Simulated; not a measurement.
# Ga in [Ar] 3d10 4s2 4p1: an all-electron calculation

What are the levels of neutral gallium, how large are its shells, and how does its energy divide?

Program: a radial shooting solver on a logarithmic mesh, Libxc functionals. Level of theory: scalar-relativistic Kohn-Sham, r2SCAN, spin-unpolarised, spherical densities, finite nucleus. These are calculated values, not measurements, unless marked.

## (1) The system

| Property | Result |
| --- | --- |
| element | gallium (Z = 31) |
| charge | 0 |
| electrons | 31 |
| configuration | [Ar] 3d10 4s2 4p1 |
| nuclear rms radius | 3.9973 fm |

The outer shells:

Ga
```
[Ar] core
3d [↑↓][↑↓][↑↓][↑↓][↑↓]
4s [↑↓]
4p [↑ ][  ][  ]
```

## (2) The run

The run's settings:

```text
Z 31
configuration [Ar] 3d10 4s2 4p1 5s0 4d0
relativity scalar-relativistic
functional r2scan,r2scan
spin unpolarised
nucleus finite rms 3.9973 fm
c 137.035999084
```

What does the calculation give?

**Answer**, as computed:

```
                        quantity                value
                    total energy  -1944.24005 hartree
exchange-correlation share of it               3.90 %
                            −T/E               1.0170
          highest occupied level        4p, -2.535 eV
    most extended occupied level  4p, <r> = 3.33 bohr
 radius at density 0.001 e/bohr³            4.41 bohr
    maxima of the radial density                    3
         ionisation energy, NIST      5.999 (exp.) eV
```

**Reading.** The radial density shows 3 maxima for 4 occupied principal shells; where shells overlap, one shows as a shoulder or not at all. Relativity lifts −T/E to 1.017. The top level binds by 2.535 eV, 42 % of the NIST ionisation energy of 5.999 eV; the potential of a semilocal functional falls off too fast, so its top eigenvalue is too shallow. Spin polarisation and multiplet splitting are left out.

**Sources of the measured values.**

From NIST: ionisation energy of Ga 5.9993 eV.

The run behind this took 0.1 s on one thread (processor not recorded).
